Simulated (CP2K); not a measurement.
InPt:

```xyz
2
Lattice="4.6985 0.0000 0.0000 3.6326 2.9800 0.0000 3.6326 1.2994 2.6818" Properties=species:S:1:pos:R:3 pbc="T T T"
Pt    0.0000    0.0000    0.0000
In    5.9818    2.1397    1.3409
```

The cell comes from a database or a generator and needn't be the stable form of this composition.

Base run:

```yaml
Program: CP2K 2026.2
Functional: PBE
Potentials_or_basis: POTENTIAL_UZH Pt GTH-PBE-q18, In GTH-PBE-q13; TZVP-MOLOPT-PBE-GTH basis
Density_cutoff: 6123 eV
k_mesh: 10 × 10 × 10
Occupations: gaussian, width 0.02 eV
Spin: no spin polarisation
```

Its results: band gap on the k mesh none (metal or under the smearing width); pressure 0.3 GPa.

**Question.** The run is repeated on the same cell with these changes: functional from PBE to RPBE; occupations from gaussian, width 0.02 eV to gaussian, width 0.1 eV. What comes out?

**Answer.** Band gap on the k mesh none (metal or under the smearing width); pressure 3.1 GPa.

Caveats: the basis of atomic orbitals isn't converged, which shifts pressures, moduli and gaps; the potentials were made for another functional, which shifts forces and pressure (some runs).

Wall time of the runs with 2 atoms in the input: PBE single point, 3.5 min; RPBE single point, 4.2 min. They ran on one thread of Intel Xeon Platinum 8488C (Sapphire Rapids). Launch command: `OMP_NUM_THREADS=1 cp2k.psmp -i inpt_scf.inp -o inpt_scf.out`. This isn't a like-for-like benchmark. The hosts were shared with other jobs, which can slow a run.
